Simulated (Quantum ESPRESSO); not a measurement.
The system is SrMg3.

```
Sr Mg
1.0
     3.48191    0.00000    0.00000
     0.00000    5.44484    0.00000
     0.00000    0.00000    6.30342
Sr Mg
1 3
Direct
  0.50000 0.00000 0.16174
  0.50000 0.50000 0.80855
  0.00000 0.50000 0.37338
  0.00000 0.00000 0.65633
```

The cell comes from a database or a generator and needn't be the stable form of this composition.

| Item | Value |
| --- | --- |
| Program | Quantum ESPRESSO 7.5 |
| Task | single point |
| Functional | PBE |
| Potentials or basis | SSSP 1.3 efficiency PBE |
| Cutoff | 748 eV |
| Density cutoff | 5987 eV |
| k mesh | 8 × 5 × 4 |
| Occupations | fermi-dirac, width 0.05 eV |
| Spin | no spin polarisation |

On this cell: pressure 0.0 GPa; largest force 0.119 eV/Å; band gap on the k mesh none (metal or under the smearing width).

The same run follows on a disturbed copy (atoms moved at random, drawn with an rms of 0.05 Å):

```
Sr Mg
1.0
     3.48191    0.00000    0.00000
     0.00000    5.44484    0.00000
     0.00000    0.00000    6.30342
Sr Mg
1 3
Direct
  0.50850 0.99858 0.16222
  0.49645 0.50467 0.80016
  0.00319 0.49698 0.37459
  0.99534 0.00024 0.65358
```

**Question.** What does the disturbed cell give?

**Answer.** The energy (extrapolated to zero smearing) moves by +0.5 meV/atom; pressure 0.1 GPa; largest force 0.143 eV/Å; band gap on the k mesh none (metal or under the smearing width).

Forces on the atoms (eV/Å):
```
Sr  -0.043  0.012 -0.136
Mg  -0.001 -0.048  0.036
Mg   0.008  0.030  0.059
Mg   0.036  0.007  0.041
```

Stress tensor (GPa, compression positive):
```
 1.12  0.01  0.15
 0.01 -0.28  0.10
 0.15  0.10 -0.52
```

Of two timed runs behind this (PBE single point; inputs of 4 atoms), the shorter took 35 s of wall time and the longer 50 s, on one thread of AMD EPYC 9R45 (Zen 5). Launch command of the longer: `OMP_NUM_THREADS=1 pw.x -in pw.in > pw.out`. The hosts were shared with other jobs.
